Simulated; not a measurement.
**AlAsH (quartet): PBE, r2SCAN, PBE0, B3LYP, wB97M-V, B2PLYP over vertical spin and charge gaps, cc-pVTZ**

Aim: run AlAsH (quartet) with these functionals over vertical spin and charge gaps, and hold them against the top wave-function level at the same points.

Method: cc-pVTZ, all electrons in the functionals, frozen cores in the correlation of double hybrids and RPA; program: unnamed code, Gaussian basis.

Plan: PBE, r2SCAN, PBE0, B3LYP, wB97M-V, B2PLYP, at charge 0, quartet; charge 0, doublet; charge 0, sextet; charge 1, triplet; charge 1, quintet.

14 further runs of the same task are left out: 9 for a known fault of the program, 5 set aside as unsound or not needed.

## 1. What is computed

The geometry is a PBE0/def2-TZVP stationary point (not a proven minimum). No spin-orbit coupling is included. The filled d shell of As may be among the frozen orbitals whatever the setting's name suggests; the logs give the count.

3 atoms, charge 0, spin multiplicity 4.

Atoms are counted from 1 here; the program's logs count them from 0.

Bond lengths: Al1–As2 2.506 Å, As2–H3 1.536 Å. Angles: Al1–As2–H3 97.9°.

As a file:

```xyz
3

Al    0.00000    0.02943    1.85080
As    0.00000   -0.03058   -0.65439
H     0.00000    1.48528   -0.90216
```

No dispersion term is added; wB97M-V holds VV10 nonlocal correlation. B3LYP takes the VWN-RPA correlation.

The geometry shown and the zero of energy belong to the point charge 0, quartet. The yardstick, UCCSDT(Q), and other wave-function levels (R restricted, U unrestricted, valence and pair active spaces) come from earlier runs.

## 2. PBE, charge 0, quartet

Contents of in.yaml:

```yaml
crystal:
  periodic: [false, false, false]
  atoms:
    - {symbol: Al, position_ang: [0.000000, 0.029431, 1.850804]}
    - {symbol: As, position_ang: [0.000000, -0.030581, -0.654394]}
    - {symbol: H, position_ang: [0.000000, 1.485283, -0.902155]}
basis:
  gaussian: {orbitals: cc-pVTZ}
magnetization: {spin_polarized: true, initial_magnetization: 3}
hamiltonian: {xc: {name: PBE}}
output: {orbitals: {seedname: orbitals}}
```

Command:

```console
> dft run in.yaml --threads 1 --pin off --events-out ev --progress --plain --max-ram 4096MiB --backend cpu
```

Standard output (excerpt; [...] marks lines left out):

```text
Functional definition: PBE
  name "PBE"
  cite "Perdew, Burke & Ernzerhof, Phys. Rev. Lett. 77, 3865 (1996) doi:10.1103/PhysRevLett.77.3865"
  parent pbe
[...]
704 factors; their error is unknown
[...]
mean field -67440.12662399 eV, -2478.3789408720 hartree, gradient 1.2e-5 eV, S^2 3.754599; 4 other end points of the search recorded, 0 dependent functions left out
reference -67440.12665820 eV, -2478.3789421291 hartree; 25, 22 occupied and 66, 69 virtual orbitals, 704 factors
Total energy: -67440.12665820 eV, -2478.3789421291 hartree
```

Run time: 4.2 s. Hardware: 1 thread of AMD EPYC 7R13, shared host.

From the report: ⟨S²⟩ of the determinant 3.755 (pure quartet: 3.75).

## 3. PBE, charge 0, doublet

Edit in.yaml of step 2 so:

```diff
@@ -8,3 +8,3 @@
   gaussian: {orbitals: cc-pVTZ}
-magnetization: {spin_polarized: true, initial_magnetization: 3}
+magnetization: {spin_polarized: true, initial_magnetization: 1}
 hamiltonian: {xc: {name: PBE}}
```

Launched as before.

Standard output (excerpt; [...] marks lines left out):

```text
Functional definition: PBE
  name "PBE"
  cite "Perdew, Burke & Ernzerhof, Phys. Rev. Lett. 77, 3865 (1996) doi:10.1103/PhysRevLett.77.3865"
  parent pbe
[...]
704 factors; their error is unknown
[...]
mean field -67441.66594370 eV, -2478.4355098280 hartree, gradient 7.0e-6 eV, S^2 0.768602; 16 other end points of the search recorded, 0 dependent functions left out
reference -67441.66597367 eV, -2478.4355109292 hartree; 24, 23 occupied and 67, 68 virtual orbitals, 704 factors
Total energy: -67441.66597367 eV, -2478.4355109292 hartree
```

Wall time 16 s (1 thread of AMD EPYC 7R13, shared host).

From the report: ⟨S²⟩ of the determinant 0.769 (pure doublet: 0.75).

From charge 0, quartet: -1.539 eV.

## 4. PBE, charge 0, sextet

Edit in.yaml of step 3 so:

```diff
@@ -8,3 +8,3 @@
   gaussian: {orbitals: cc-pVTZ}
-magnetization: {spin_polarized: true, initial_magnetization: 1}
+magnetization: {spin_polarized: true, initial_magnetization: 5}
 hamiltonian: {xc: {name: PBE}}
```

Same command.

Standard output (excerpt; [...] marks lines left out):

```text
Functional definition: PBE
  name "PBE"
  cite "Perdew, Burke & Ernzerhof, Phys. Rev. Lett. 77, 3865 (1996) doi:10.1103/PhysRevLett.77.3865"
  parent pbe
[...]
704 factors; their error is unknown
[...]
mean field -67435.90336212 eV, -2478.2237388608 hartree, gradient 1.1e-5 eV, S^2 8.752761; 3 other end points of the search recorded, 0 dependent functions left out
reference -67435.90339744 eV, -2478.2237401589 hartree; 26, 21 occupied and 65, 70 virtual orbitals, 704 factors
Total energy: -67435.90339744 eV, -2478.2237401589 hartree
```

It took 3.6 s on 1 thread of AMD EPYC 7R13, shared host.

From the report: ⟨S²⟩ of the determinant 8.753 (pure sextet: 8.75).

From charge 0, quartet: +4.223 eV.

## 5. PBE, charge 1, triplet

Edit in.yaml of step 4 so:

```diff
@@ -8,3 +8,4 @@
   gaussian: {orbitals: cc-pVTZ}
-magnetization: {spin_polarized: true, initial_magnetization: 5}
+total_charge: 1
+magnetization: {spin_polarized: true, initial_magnetization: 2}
 hamiltonian: {xc: {name: PBE}}
```

The command is unchanged.

Standard output (excerpt; [...] marks lines left out):

```text
Functional definition: PBE
  name "PBE"
  cite "Perdew, Burke & Ernzerhof, Phys. Rev. Lett. 77, 3865 (1996) doi:10.1103/PhysRevLett.77.3865"
  parent pbe
[...]
704 factors; their error is unknown
[...]
mean field -67434.25623095 eV, -2478.1632079068 hartree, gradient 2.0e-5 eV, S^2 2.007758; 0 other end points of the search recorded, 0 dependent functions left out
reference -67434.25626693 eV, -2478.1632092291 hartree; 24, 22 occupied and 67, 69 virtual orbitals, 704 factors
Total energy: -67434.25626693 eV, -2478.1632092291 hartree
```

Wall time 1.8 s (1 thread of AMD EPYC 7R13, shared host).

From the report: ⟨S²⟩ of the determinant 2.008 (pure triplet: 2.00).

From charge 0, quartet: +5.870 eV.

## 6. PBE, charge 1, quintet

Edit in.yaml of step 5 so:

```diff
@@ -9,3 +9,3 @@
 total_charge: 1
-magnetization: {spin_polarized: true, initial_magnetization: 2}
+magnetization: {spin_polarized: true, initial_magnetization: 4}
 hamiltonian: {xc: {name: PBE}}
```

The command is unchanged.

Standard output (excerpt; [...] marks lines left out):

```text
Functional definition: PBE
  name "PBE"
  cite "Perdew, Burke & Ernzerhof, Phys. Rev. Lett. 77, 3865 (1996) doi:10.1103/PhysRevLett.77.3865"
  parent pbe
[...]
704 factors; their error is unknown
[...]
mean field -67430.12262390 eV, -2478.0113006497 hartree, gradient 4.2e-5 eV, S^2 6.001944; 4 other end points of the search recorded, 0 dependent functions left out
reference -67430.12266252 eV, -2478.0113020687 hartree; 25, 21 occupied and 66, 70 virtual orbitals, 704 factors
Total energy: -67430.12266252 eV, -2478.0113020687 hartree
```

Wall time 4.5 s (1 thread of AMD EPYC 7R13, shared host).

From the report: ⟨S²⟩ of the determinant 6.002 (pure quintet: 6.00).

From charge 0, quartet: +10.004 eV.

## 7. r2SCAN, charge 0, quartet

Contents of in.yaml:

```yaml
crystal:
  periodic: [false, false, false]
  atoms:
    - {symbol: Al, position_ang: [0.000000, 0.029431, 1.850804]}
    - {symbol: As, position_ang: [0.000000, -0.030581, -0.654394]}
    - {symbol: H, position_ang: [0.000000, 1.485283, -0.902155]}
basis:
  gaussian: {orbitals: cc-pVTZ}
magnetization: {spin_polarized: true, initial_magnetization: 3}
hamiltonian: {xc: {name: r2SCAN}}
output: {forces: true}
```

Launched as before.

Standard output:

```text
Functional definition: r2SCAN
  name "r2SCAN"
  cite "Furness, Kaplan, Ning, Perdew & Sun, J. Phys. Chem. Lett. 11, 8208 (2020) doi:10.1021/acs.jpclett.0c02405"
  cite "Furness, Kaplan, Ning, Perdew & Sun, J. Phys. Chem. Lett. 11, 9248 (2020) doi:10.1021/acs.jpclett.0c03077"
  parent r2scan
  parameter k0 = 0.174
  parameter k1 = 0.065
  parameter a1 = 4.9479
  exchange = r2scan_x(k0 = k0, k1 = k1, a1 = a1)
  correlation = r2scan_c
704 factors; their error is unknown
mean field evaluation 1: about -67451.1575 eV, gradient 9.4e0 eV
mean field evaluation 2: about -67450.4593 eV, gradient 1.1e1 eV
mean field evaluation 4: about -67452.0298 eV, gradient 8.1e-1 eV
mean field evaluation 8: about -67452.0376 eV, gradient 4.4e-2 eV
mean field evaluation 16: about -67452.0242 eV, gradient 5.1e-5 eV
mean field evaluation 32: about -67451.7611 eV, gradient 1.8e-5 eV
mean field -67452.02418934 eV, -2478.8161683343 hartree, gradient 3.1e-6 eV, S^2 3.761309; 4 other end points of the search recorded, 0 dependent functions left out
the calculation of the forces begins
reference -67452.02420290 eV, -2478.8161688326 hartree; 25, 22 occupied and 66, 69 virtual orbitals, 704 factors
Total energy: -67452.02420290 eV, -2478.8161688326 hartree
Atom 0 at     0.000000     0.029431     1.850804 Å, force     0.000000    -0.003433    -0.030454 eV/Å
Atom 1 at     0.000000    -0.030581    -0.654394 Å, force    -0.000000     0.021665     0.031942 eV/Å
Atom 2 at     0.000000     1.485283    -0.902155 Å, force     0.000000    -0.018233    -0.001487 eV/Å
Dipole moment:    -0.000000     0.060897    -0.005297 e Å
```

It took 11 s on 1 thread of AMD EPYC 7R13, shared host.

From the report: ⟨S²⟩ of the determinant 3.761 (pure quartet: 3.75).

## 8. r2SCAN, charge 0, doublet

Edit in.yaml of step 7 so:

```diff
@@ -8,4 +8,3 @@
   gaussian: {orbitals: cc-pVTZ}
-magnetization: {spin_polarized: true, initial_magnetization: 3}
+magnetization: {spin_polarized: true, initial_magnetization: 1}
 hamiltonian: {xc: {name: r2SCAN}}
-output: {forces: true}
```

The command is unchanged.

Standard output (excerpt; [...] marks lines left out):

```text
Functional definition: r2SCAN
  name "r2SCAN"
  cite "Furness, Kaplan, Ning, Perdew & Sun, J. Phys. Chem. Lett. 11, 8208 (2020) doi:10.1021/acs.jpclett.0c02405"
  cite "Furness, Kaplan, Ning, Perdew & Sun, J. Phys. Chem. Lett. 11, 9248 (2020) doi:10.1021/acs.jpclett.0c03077"
  parent r2scan
[...]
704 factors; their error is unknown
[...]
mean field -67453.42933056 eV, -2478.8678063216 hartree, gradient 6.2e-6 eV, S^2 0.804291; 13 other end points of the search recorded, 0 dependent functions left out
reference -67453.42934320 eV, -2478.8678067862 hartree; 24, 23 occupied and 67, 68 virtual orbitals, 704 factors
Total energy: -67453.42934320 eV, -2478.8678067862 hartree
```

It took 36 s on 1 thread of AMD EPYC 7R13, shared host.

From the report: ⟨S²⟩ of the determinant 0.804 (pure doublet: 0.75).

From charge 0, quartet: -1.405 eV.

## 9. r2SCAN, charge 0, sextet

Edit in.yaml of step 8 so:

```diff
@@ -8,3 +8,4 @@
   gaussian: {orbitals: cc-pVTZ}
-magnetization: {spin_polarized: true, initial_magnetization: 1}
+magnetization: {spin_polarized: true, initial_magnetization: 5}
 hamiltonian: {xc: {name: r2SCAN}}
+output: {forces: true}
```

The command is unchanged.

Standard output:

```text
Functional definition: r2SCAN
  name "r2SCAN"
  cite "Furness, Kaplan, Ning, Perdew & Sun, J. Phys. Chem. Lett. 11, 8208 (2020) doi:10.1021/acs.jpclett.0c02405"
  cite "Furness, Kaplan, Ning, Perdew & Sun, J. Phys. Chem. Lett. 11, 9248 (2020) doi:10.1021/acs.jpclett.0c03077"
  parent r2scan
  parameter k0 = 0.174
  parameter k1 = 0.065
  parameter a1 = 4.9479
  exchange = r2scan_x(k0 = k0, k1 = k1, a1 = a1)
  correlation = r2scan_c
704 factors; their error is unknown
mean field evaluation 1: about -67447.4383 eV, gradient 9.5e0 eV
mean field evaluation 2: about -67447.6503 eV, gradient 9.2e0 eV
mean field evaluation 4: about -67448.1296 eV, gradient 6.5e-1 eV
mean field evaluation 8: about -67448.1227 eV, gradient 4.1e-2 eV
mean field evaluation 16: about -67448.1227 eV, gradient 4.6e-5 eV
mean field -67448.12272391 eV, -2478.6727921242 hartree, gradient 4.6e-5 eV, S^2 8.756458; 0 other end points of the search recorded, 0 dependent functions left out
the calculation of the forces begins
reference -67448.12273750 eV, -2478.6727926236 hartree; 26, 21 occupied and 65, 70 virtual orbitals, 704 factors
Total energy: -67448.12273750 eV, -2478.6727926236 hartree
Atom 0 at     0.000000     0.029431     1.850804 Å, force     0.000000    -0.477643     1.175322 eV/Å
Atom 1 at     0.000000    -0.030581    -0.654394 Å, force     0.000000     0.654811    -0.368370 eV/Å
Atom 2 at     0.000000     1.485283    -0.902155 Å, force     0.000000    -0.177168    -0.806953 eV/Å
Dipole moment:    -0.000000     0.067657    -0.675745 e Å
```

Run time: 5.5 s. Hardware: 1 thread of AMD EPYC 7R13, shared host.

From the report: ⟨S²⟩ of the determinant 8.756 (pure sextet: 8.75).

From charge 0, quartet: +3.901 eV.

## 10. r2SCAN, charge 1, triplet

Edit in.yaml of step 9 so:

```diff
@@ -8,3 +8,4 @@
   gaussian: {orbitals: cc-pVTZ}
-magnetization: {spin_polarized: true, initial_magnetization: 5}
+total_charge: 1
+magnetization: {spin_polarized: true, initial_magnetization: 2}
 hamiltonian: {xc: {name: r2SCAN}}
```

Launched as before.

Standard output:

```text
Functional definition: r2SCAN
  name "r2SCAN"
  cite "Furness, Kaplan, Ning, Perdew & Sun, J. Phys. Chem. Lett. 11, 8208 (2020) doi:10.1021/acs.jpclett.0c02405"
  cite "Furness, Kaplan, Ning, Perdew & Sun, J. Phys. Chem. Lett. 11, 9248 (2020) doi:10.1021/acs.jpclett.0c03077"
  parent r2scan
  parameter k0 = 0.174
  parameter k1 = 0.065
  parameter a1 = 4.9479
  exchange = r2scan_x(k0 = k0, k1 = k1, a1 = a1)
  correlation = r2scan_c
704 factors; their error is unknown
mean field evaluation 1: about -67442.0254 eV, gradient 2.0e1 eV
mean field evaluation 2: about -67412.2757 eV, gradient 5.5e1 eV
mean field evaluation 4: about -67445.8820 eV, gradient 3.9e0 eV
mean field evaluation 8: about -67446.0305 eV, gradient 1.2e-1 eV
mean field evaluation 16: about -67446.0306 eV, gradient 1.3e-4 eV
mean field -67446.03060014 eV, -2478.5959079937 hartree, gradient 5.4e-5 eV, S^2 2.020264; 0 other end points of the search recorded, 0 dependent functions left out
the calculation of the forces begins
reference -67446.03061472 eV, -2478.5959085294 hartree; 24, 22 occupied and 67, 69 virtual orbitals, 704 factors
Total energy: -67446.03061472 eV, -2478.5959085294 hartree
Atom 0 at     0.000000     0.029431     1.850804 Å, force    -0.000000     0.143982     0.148244 eV/Å
Atom 1 at     0.000000    -0.030581    -0.654394 Å, force    -0.000000    -0.005922    -0.402889 eV/Å
Atom 2 at     0.000000     1.485283    -0.902155 Å, force     0.000000    -0.138060     0.254645 eV/Å
Dipole moment:    -0.000000     0.089669     1.029043 e Å
```

Run time: 4.7 s. Hardware: 1 thread of AMD EPYC 7R13, shared host.

From the report: ⟨S²⟩ of the determinant 2.020 (pure triplet: 2.00).

From charge 0, quartet: +5.994 eV.

## 11. r2SCAN, charge 1, quintet

Edit in.yaml of step 10 so:

```diff
@@ -9,3 +9,3 @@
 total_charge: 1
-magnetization: {spin_polarized: true, initial_magnetization: 2}
+magnetization: {spin_polarized: true, initial_magnetization: 4}
 hamiltonian: {xc: {name: r2SCAN}}
```

The command is unchanged.

Standard output:

```text
Functional definition: r2SCAN
  name "r2SCAN"
  cite "Furness, Kaplan, Ning, Perdew & Sun, J. Phys. Chem. Lett. 11, 8208 (2020) doi:10.1021/acs.jpclett.0c02405"
  cite "Furness, Kaplan, Ning, Perdew & Sun, J. Phys. Chem. Lett. 11, 9248 (2020) doi:10.1021/acs.jpclett.0c03077"
  parent r2scan
  parameter k0 = 0.174
  parameter k1 = 0.065
  parameter a1 = 4.9479
  exchange = r2scan_x(k0 = k0, k1 = k1, a1 = a1)
  correlation = r2scan_c
704 factors; their error is unknown
mean field evaluation 1: about -67438.3661 eV, gradient 1.8e1 eV
mean field evaluation 2: about -67423.4160 eV, gradient 4.0e1 eV
mean field evaluation 4: about -67442.1261 eV, gradient 3.0e0 eV
mean field evaluation 8: about -67442.2058 eV, gradient 1.2e-1 eV
mean field evaluation 16: about -67442.1923 eV, gradient 5.0e-4 eV
mean field evaluation 32: about -67441.8566 eV, gradient 1.3e-3 eV
mean field -67442.19225865 eV, -2478.4548515457 hartree, gradient 3.8e-6 eV, S^2 6.004683; 4 other end points of the search recorded, 0 dependent functions left out
the calculation of the forces begins
reference -67442.19227349 eV, -2478.4548520911 hartree; 25, 21 occupied and 66, 70 virtual orbitals, 704 factors
Total energy: -67442.19227349 eV, -2478.4548520911 hartree
Atom 0 at     0.000000     0.029431     1.850804 Å, force    -0.000000    -0.611677     0.442867 eV/Å
Atom 1 at     0.000000    -0.030581    -0.654394 Å, force     0.000000     0.925492     0.534264 eV/Å
Atom 2 at     0.000000     1.485283    -0.902155 Å, force    -0.000000    -0.313815    -0.977131 eV/Å
Dipole moment:    -0.000000     0.116463     0.496560 e Å
```

It took 12 s on 1 thread of AMD EPYC 7R13, shared host.

From the report: ⟨S²⟩ of the determinant 6.005 (pure quintet: 6.00).

From charge 0, quartet: +9.832 eV.

## 12. PBE0, charge 0, quartet

Edit in.yaml of step 11 so:

```diff
@@ -8,5 +8,4 @@
   gaussian: {orbitals: cc-pVTZ}
-total_charge: 1
-magnetization: {spin_polarized: true, initial_magnetization: 4}
-hamiltonian: {xc: {name: r2SCAN}}
-output: {forces: true}
+magnetization: {spin_polarized: true, initial_magnetization: 3}
+hamiltonian: {xc: {name: PBE0}}
+output: {forces: true, orbitals: {seedname: orbitals}}
```

Same command.

Standard output (excerpt; [...] marks lines left out):

```text
Functional definition: PBE0
  name "PBE0"
  cite "Adamo & Barone, J. Chem. Phys. 110, 6158 (1999) doi:10.1063/1.478522"
  cite "Perdew, Burke & Ernzerhof, Phys. Rev. Lett. 77, 3865 (1996) doi:10.1103/PhysRevLett.77.3865"
  parent pbe
[...]
769 factors; their error is unknown
[...]
mean field -67442.52763863 eV, -2478.4671765324 hartree, gradient 1.0e-5 eV, S^2 3.759367; 1 other end points of the search recorded, 0 dependent functions left out
[...]
reference -67442.52766443 eV, -2478.4671774806 hartree; 25, 22 occupied and 66, 69 virtual orbitals, 769 factors
Total energy: -67442.52766443 eV, -2478.4671774806 hartree
Atom 0 at     0.000000     0.029431     1.850804 Å, force    -0.000000     0.001295     0.030841 eV/Å
Atom 1 at     0.000000    -0.030581    -0.654394 Å, force     0.000000     0.007585    -0.033211 eV/Å
Atom 2 at     0.000000     1.485283    -0.902155 Å, force    -0.000000    -0.008880     0.002370 eV/Å
Dipole moment:    -0.000000     0.061920    -0.037804 e Å
```

Wall time 4.4 s (1 thread of AMD EPYC 7R13, shared host).

From the report: ⟨S²⟩ of the determinant 3.759 (pure quartet: 3.75).

## 13. PBE0, charge 0, doublet

Edit in.yaml of step 12 so:

```diff
@@ -8,4 +8,4 @@
   gaussian: {orbitals: cc-pVTZ}
-magnetization: {spin_polarized: true, initial_magnetization: 3}
+magnetization: {spin_polarized: true, initial_magnetization: 1}
 hamiltonian: {xc: {name: PBE0}}
-output: {forces: true, orbitals: {seedname: orbitals}}
+output: {orbitals: {seedname: orbitals}}
```

The command is unchanged.

Standard output (excerpt; [...] marks lines left out):

```text
Functional definition: PBE0
  name "PBE0"
  cite "Adamo & Barone, J. Chem. Phys. 110, 6158 (1999) doi:10.1063/1.478522"
  cite "Perdew, Burke & Ernzerhof, Phys. Rev. Lett. 77, 3865 (1996) doi:10.1103/PhysRevLett.77.3865"
  parent pbe
[...]
769 factors; their error is unknown
[...]
mean field -67444.03939153 eV, -2478.5227324270 hartree, gradient 4.7e-6 eV, S^2 0.754610; 5 other end points of the search recorded, 0 dependent functions left out
reference -67444.03941415 eV, -2478.5227332581 hartree; 24, 23 occupied and 67, 68 virtual orbitals, 769 factors
Total energy: -67444.03941415 eV, -2478.5227332581 hartree
```

Run time: 12 s. Hardware: 1 thread of AMD EPYC 7R13, shared host; peak memory 0.3 GiB.

From the report: ⟨S²⟩ of the determinant 0.755 (pure doublet: 0.75).

From charge 0, quartet: -1.512 eV.

## 14. PBE0, charge 0, sextet

Edit in.yaml of step 13 so:

```diff
@@ -8,4 +8,4 @@
   gaussian: {orbitals: cc-pVTZ}
-magnetization: {spin_polarized: true, initial_magnetization: 1}
+magnetization: {spin_polarized: true, initial_magnetization: 5}
 hamiltonian: {xc: {name: PBE0}}
-output: {orbitals: {seedname: orbitals}}
+output: {forces: true, orbitals: {seedname: orbitals}}
```

Same command.

Standard output:

```text
Functional definition: PBE0
  name "PBE0"
  cite "Adamo & Barone, J. Chem. Phys. 110, 6158 (1999) doi:10.1063/1.478522"
  cite "Perdew, Burke & Ernzerhof, Phys. Rev. Lett. 77, 3865 (1996) doi:10.1103/PhysRevLett.77.3865"
  parent pbe
  parameter a = 0.25
  parameter kappa = 0.804
  parameter beta = 0.06672455060314922
  exchange = (1 - a)*pbe_x(kappa = kappa, mu = beta*pi^2/3) + a*exact_x
  correlation = pbe_c(beta = beta)
584 factors; integrals over basis functions are off by at most 1.2e-3 eV
mean field evaluation 1: about -67437.6188 eV, gradient 8.7e0 eV
mean field evaluation 2: about -67437.9800 eV, gradient 8.1e0 eV
mean field evaluation 4: about -67438.3978 eV, gradient 5.8e-1 eV
mean field evaluation 8: about -67438.4552 eV, gradient 1.3e-1 eV
mean field evaluation 16: about -67438.4560 eV, gradient 1.4e-4 eV
mean field -67438.45600202 eV, -2478.3175466469 hartree, gradient 3.6e-5 eV, S^2 8.754079; 0 other end points of the search recorded, 0 dependent functions left out
the calculation of the forces begins
reference -67438.45602854 eV, -2478.3175476215 hartree; 26, 21 occupied and 65, 70 virtual orbitals, 584 factors
Total energy: -67438.45602854 eV, -2478.3175476215 hartree
Atom 0 at     0.000000     0.029431     1.850804 Å, force    -0.000000    -0.489384     1.150754 eV/Å
Atom 1 at     0.000000    -0.030581    -0.654394 Å, force     0.000000     0.683053    -0.328068 eV/Å
Atom 2 at     0.000000     1.485283    -0.902155 Å, force    -0.000000    -0.193669    -0.822685 eV/Å
Dipole moment:    -0.000000     0.065233    -0.695605 e Å
```

It took 3.4 s on 1 thread of AMD EPYC 7R13, shared host.

From the report: ⟨S²⟩ of the determinant 8.754 (pure sextet: 8.75).

From charge 0, quartet: +4.072 eV.

[end of part 1 of 3]
